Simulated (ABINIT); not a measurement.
# FeB2 (P6/mmm) in ABINIT: single point with PBEsol

Aim: the single point of FeB2 with PBEsol.

All numbers are computed with ABINIT 10.8.3 (patched build); they aren't measurements. Logs are shortened: lines on timing, memory, paths and dates and some standing lists are left out, and cuts for length are marked. The log counts tension as positive stress, the text compression.

## (1) The undisturbed crystal

The structure is hexagonal, space group P6/mmm (No. 191). Conventional cell: a = 3.045 Å, b = 3.045 Å, c = 3.035 Å, α = 90.00°, β = 90.00°, γ = 120.00°. Fe (site symmetry 6/mmm) has 12 B at 2.32 Å as nearest neighbours. B (site symmetry -6m2) is surrounded by 3 B at 1.76 Å.

## (2) Single point, PBEsol, collinear spin, ferromagnetic start (atoms moved at random, drawn with an rms of 0.05 Å)

Input file run.abi:

```
# Pseudopotentials
pp_dirpath "./"
pseudos "Fe.GGA_PBE-JTH.xml, B.GGA_PBE-JTH.xml"

# Structure
acell 3.045 3.045 3.035 Angstrom
rprim
     1.0000000000     0.0000000000     0.0000000000
    -0.5000000000     0.8660254038     0.0000000000
     0.0000000000     0.0000000000     1.0000000000
ntypat 2
znucl 26 5
natom 3
typat 1 2 2
xred
     0.0108540000     0.0080300000    -0.0035460000
     0.6498910000     0.3239620000     0.5025760000
     0.3355090000     0.6803250000     0.5081370000
chkprim 0
chksymtnons 0
tolsym 1.0e-6

# Plane-wave basis
ecut 26.0
pawecutdg 48.0
pawxcdev 0
pawovlp 30

# k points
kptopt 1
ngkpt 10 10 9
nshiftk 1
shiftk 0.0 0.0 0.0

# Exchange and correlation
ixc -116133

# Bands and occupations
nband 16
occopt 3
tsmear 0.05 eV

# Spin
nsppol 2
spinat
     0.0000000000     0.0000000000     3.0000000000
     0.0000000000     0.0000000000     0.0000000000
     0.0000000000     0.0000000000     0.0000000000

# SCF cycle
nstep 100
tolvrs 1.0e-9

# Output
iomode 3
prtwf 0
prtden 0
prteig 0
prtebands 0
```

Potentials or basis: JTH PAW PBE v2.0.

On the command line:

```
abinit run.abi > log 2>&1
```

run.abo:

```text
.Version 10.8.3 of ABINIT
 Symmetries : space group P1 (#  1); Bravais aP (primitive triclinic)
================================================================================
 Values of the parameters that define the memory need of the present run
     intxc =       0    ionmov =       0      iscf =      17    lmnmax =      18
     lnmax =       6     mgfft =      30  mpssoang =       3    mqgrid =    3001
     natom =       3  nloc_mem =       2    nspden =       2   nspinor =       1
    nsppol =       2      nsym =       1    n1xccc =       1    ntypat =       2
    occopt =       3   xclevel =       2
       mpw =        1059          nfft =       27000          nkpt =         452
 PAW method is used; the additional fine FFT grid is defined by:
   mgfftf=        36    nfftf =     46656
================================================================================
================================================================================

--------------------------------------------------------------------------------
------------- Echo of variables that govern the present computation ------------
--------------------------------------------------------------------------------
 -outvars: echo values of preprocessed input variables --------
            acell      5.7542160534E+00  5.7542160534E+00  5.7353187921E+00 Bohr
              amu      5.58470000E+01  1.08110000E+01
          chkprim           0
      chksymtnons           0
             ecut      2.60000000E+01 Hartree
                       outvar_i_n : Printing only first  50 k-points.
              ixc     -116133
                       outvar_i_n : Printing only first  50 k-points.
         kptrlatt       10    0    0      0   10    0      0    0    9
          kptrlen      5.16178691E+01
            natom           3
            nband          16
            ngfft          30      30      30
          ngfftdg          36      36      36
             nkpt         452
           nspden           2
           nsppol           2
            nstep         100
             nsym           1
           ntypat           2
                       prtocc : prtvol=0, do not print more k-points.
                       1.000000  1.000000  1.000000  1.000000  1.000000  1.000000
                       1.000000  1.000000  1.000000  1.000000  1.000000  0.000000
                       0.000000  0.000000  0.000000  0.000000
                       1.000000  1.000000  1.000000  1.000000  1.000000  1.000000
                       1.000000  1.000000  1.000000  1.000000  1.000000  0.000000
                       0.000000  0.000000  0.000000  0.000000
                       1.000000  1.000000  1.000000  1.000000  1.000000  1.000000
                       1.000000  1.000000  1.000000  1.000000  1.000000  0.000000
                       0.000000  0.000000  0.000000  0.000000
                       1.000000  1.000000  1.000000  1.000000  1.000000  1.000000
                       1.000000  1.000000  1.000000  1.000000  1.000000  0.000000
                       0.000000  0.000000  0.000000  0.000000
                       1.000000  1.000000  1.000000  1.000000  1.000000  1.000000
                       1.000000  1.000000  1.000000  1.000000  1.000000  0.000000
                       0.000000  0.000000  0.000000  0.000000
                       1.000000  1.000000  1.000000  1.000000  1.000000  1.000000
                       1.000000  1.000000  1.000000  1.000000  1.000000  0.000000
[... 118 lines left out ...]
                       1.000000  1.000000  1.000000  1.000000  1.000000  1.000000
                       1.000000  1.000000  1.000000  1.000000  1.000000  0.000000
                       0.000000  0.000000  0.000000  0.000000
                       1.000000  1.000000  1.000000  1.000000  1.000000  1.000000
                       1.000000  1.000000  1.000000  1.000000  1.000000  0.000000
                       0.000000  0.000000  0.000000  0.000000
                       1.000000  1.000000  1.000000  1.000000  1.000000  1.000000
                       1.000000  1.000000  1.000000  1.000000  1.000000  0.000000
                       0.000000  0.000000  0.000000  0.000000
                       1.000000  1.000000  1.000000  1.000000  1.000000  1.000000
                       1.000000  1.000000  1.000000  1.000000  1.000000  0.000000
                       0.000000  0.000000  0.000000  0.000000
                       1.000000  1.000000  1.000000  1.000000  1.000000  1.000000
                       1.000000  1.000000  1.000000  1.000000  1.000000  0.000000
                       0.000000  0.000000  0.000000  0.000000
[... 161 lines left out ...]

 Integrated electronic and magnetization densities in atomic spheres:
 ------------------------------------------------------------------------------------------------------------
 Radius=ratsph(iatom), smearing ratsm=  0.0000. Diff(up-dn)=approximate z local magnetic moment.
    Atom    Radius    up_density   dn_density  Total(up+dn)  Diff(up-dn)
    1 Fe   2.11532     8.213827     6.192883     14.406709     2.020944
    2  B   1.70617     0.948396     0.896840      1.845236     0.051556
    3  B   1.70617     0.946830     0.895561      1.842391     0.051269
 ------------------------------------------------------------------------------------------------------------
  Sum:                10.109052     7.985284     18.094336     2.123768
 Total magnetization (from the atomic spheres):                2.123768
 Total magnetization (exact up - dn):                          2.135752

================================================================================

 ----iterations are completed or convergence reached----

 Mean square residual over all n,k,spin=   16.057E-08; max=  18.853E-05
 reduced coordinates (array xred) for    3 atoms
       0.010854000000      0.008030000000     -0.003546000000
       0.649891000000      0.323962000000      0.502576000000
       0.335509000000      0.680325000000      0.508137000000
 rms dE/dt=  2.7963E-02; max dE/dt=  5.4386E-02; dE/dt below (all hartree)
    1       0.017721956377     -0.004781905447     -0.018479319561
    2      -0.024306449417     -0.049592404191      0.000498712390
    3       0.006255360365      0.054386224995      0.017648628063

 cartesian coordinates (angstrom) at end:
    1      0.02082475500000     0.02117549025721    -0.01076211000000
    2      1.48568595000000     0.85430313508153     1.52531816000000
    3     -0.01416990750000     1.79404924149852     1.54219579500000

 cartesian forces (hartree/bohr) at end:
    1     -0.00309888733819    -0.00082875978875     0.00320272691445
    2      0.00420504518791     0.01238030600195    -0.00010624903597
    3     -0.00110615784972    -0.01155154621319    -0.00309647787847
 frms,max,avg= 6.1079462E-03 1.2380306E-02   1.907E-05  1.021E-05  1.929E-05 h/b

 cartesian forces (eV/Angstrom) at end:
    1     -0.15935119391397    -0.04261654180781     0.16469083961463
    2      0.21623211754029     0.63662093104141    -0.00546354510088
    3     -0.05688092362632    -0.59400438923360    -0.15922729451375
 frms,max,avg= 3.1408322E-01 6.3662093E-01   9.804E-04  5.251E-04  9.922E-04 e/A
 length scales=  5.754216053389  5.754216053389  5.735318792130 bohr
              =  3.045000000000  3.045000000000  3.035000000000 angstroms
 Fermi (or HOMO) energy (hartree) =   0.34981   Average Vxc (hartree)=  -0.46394
 Magnetization (Bohr magneton)=  2.13575650E+00
 Total spin up =  1.20678783E+01   Total spin down =  9.93212175E+00
 Eigenvalues (hartree) for nkpt= 452  k points, SPIN UP:
 kpt#   1, nband= 16, wtk=  0.00111, kpt=  0.0000  0.0000  0.0000 (reduced coord)
  -2.90065   -1.66391   -1.65574   -1.65357   -0.18479    0.18483    0.18992    0.19614
   0.25966    0.26714    0.26917    0.37505    0.39865    0.50004    0.53776    0.59885
      occupation numbers for kpt#   1
   1.00000    1.00000    1.00000    1.00000    1.00000    1.00000    1.00000    1.00000
   1.00000    1.00000    1.00000    0.00000    0.00000    0.00000    0.00000    0.00000
 prteigrs : prtvol=0 or 1, do not print more k-points.

 Eigenvalues (hartree) for nkpt= 452  k points, SPIN DOWN:
 kpt#   1, nband= 16, wtk=  0.00111, kpt=  0.0000  0.0000  0.0000 (reduced coord)
  -2.81546   -1.57958   -1.57279   -1.57166   -0.17901    0.22191    0.23547    0.25194
   0.26705    0.33010    0.33217    0.42264    0.43786    0.50754    0.54605    0.59647
      occupation numbers for kpt#   1
   1.00000    1.00000    1.00000    1.00000    1.00000    1.00000    1.00000    1.00000
   1.00000    0.99998    0.99993    0.00000    0.00000    0.00000    0.00000    0.00000
 prteigrs : prtvol=0 or 1, do not print more k-points.

--- !EnergyTerms
iteration_state     : {dtset: 1, }
comment             : Components of total free energy in Hartree
kinetic             :  1.57534560402966E+01
hartree             :  3.14331983346967E+01
xc                  : -5.66587928292395E+00
Ewald energy        : -8.44944668356502E+01
psp_core            :  5.27998812326874E+00
local_psp           : -8.15403858315784E+01
PAW spherical_terms : -1.08345451649204E+01
internal            : -1.30068634616811E+02
'-kT*entropy'       : -7.47256295459292E-04
total_energy        : -1.30069381873106E+02
total_energy_eV     : -3.53936818892510E+03
...

--- !EnergyTermsDC
iteration_state     : {dtset: 1, }
comment             : '"Double-counting" decomposition of free energy'
band_energy         : -1.30429762564841E+01
Ewald energy        : -8.44944668356502E+01
psp_core            :  5.27998812326874E+00
xc_dc               : -2.98143035136680E+01
PAW spherical_terms : -7.99687575505610E+00
internal            : -1.30068634237590E+02
'-kT*entropy'       : -7.47256295459292E-04
total_energy_dc     : -1.30069381493885E+02
total_energy_dc_eV  : -3.53936817860596E+03
...

--- !EnergyTermsWithPAWCore
iteration_state     : {dtset: 1, }
comment             : 'Components of total free energy, including PAW core contributions'
Total energy        : -1.32108461588408E+03
Total energy DC     : -1.32108461550486E+03
Total energy (eV)   : -3.59485437464452E+04
Total energy DC (eV): -3.59485437361261E+04
...

 Cartesian components of stress tensor (hartree/bohr^3)
  sigma(1 1)=  7.10931697E-04  sigma(3 2)=  1.58098671E-06
  sigma(2 2)=  5.62938563E-04  sigma(3 1)=  8.18274648E-06
  sigma(3 3)=  6.02547660E-04  sigma(2 1)=  1.39626803E-05

-Cartesian components of stress tensor (GPa)         [Pressure= -1.8402E+01 GPa]
- sigma(1 1)=  2.09163327E+01  sigma(3 2)=  4.65142349E-02
- sigma(2 2)=  1.65622243E+01  sigma(3 1)=  2.40744713E-01
- sigma(3 3)=  1.77275642E+01  sigma(2 1)=  4.10796236E-01

== END DATASET(S) ==============================================================
================================================================================

 -outvars: echo values of variables after computation  --------
            acell      5.7542160534E+00  5.7542160534E+00  5.7353187921E+00 Bohr
           etotal     -1.3006938149E+02
            fcart     -3.0988873382E-03 -8.2875978875E-04  3.2027269144E-03
                       4.2050451879E-03  1.2380306002E-02 -1.0624903597E-04
                      -1.1061578497E-03 -1.1551546213E-02 -3.0964778785E-03
            rprim      1.0000000000E+00  0.0000000000E+00  0.0000000000E+00
                      -5.0000000000E-01  8.6602540380E-01  0.0000000000E+00
                       0.0000000000E+00  0.0000000000E+00  1.0000000000E+00
           strten      7.1093169737E-04  5.6293856253E-04  6.0254765992E-04
                       1.5809867102E-06  8.1827464789E-06  1.3962680255E-05
           xangst      2.0824755000E-02  2.1175490257E-02 -1.0762110000E-02
                       1.4856859500E+00  8.5430313508E-01  1.5253181600E+00
                      -1.4169907500E-02  1.7940492415E+00  1.5421957950E+00
             xred      1.0854000000E-02  8.0300000000E-03 -3.5460000000E-03
                       6.4989100000E-01  3.2396200000E-01  5.0257600000E-01
                       3.3550900000E-01  6.8032500000E-01  5.0813700000E-01
 Calculation completed.
```

Wall time 15 min (1 thread of Arm Neoverse V2, shared host); peak memory 0.48 GiB.

What came out:

| Property | Result |
| --- | --- |
| Free energy | -3539.3682 eV |
| Pressure | -18.4 GPa |
| Largest force | 0.672 eV/Å |
| Band gap on the k mesh | none (metal or under the smearing width) |
| Net moment | 2.14 μB per cell |
| Site moments | Fe +2.02; B +0.05 μB |

Forces in eV/Å, atoms in the order of the input:
```
Fe  -0.159 -0.043  0.165
B    0.216  0.637 -0.005
B   -0.057 -0.594 -0.159
```

Caveat: the PAW data sets were made with another functional, which shifts forces and pressure a little; a cell with one magnetic atom can't hold antiferromagnetic order, which such compounds often take; the atomic spheres overlap.
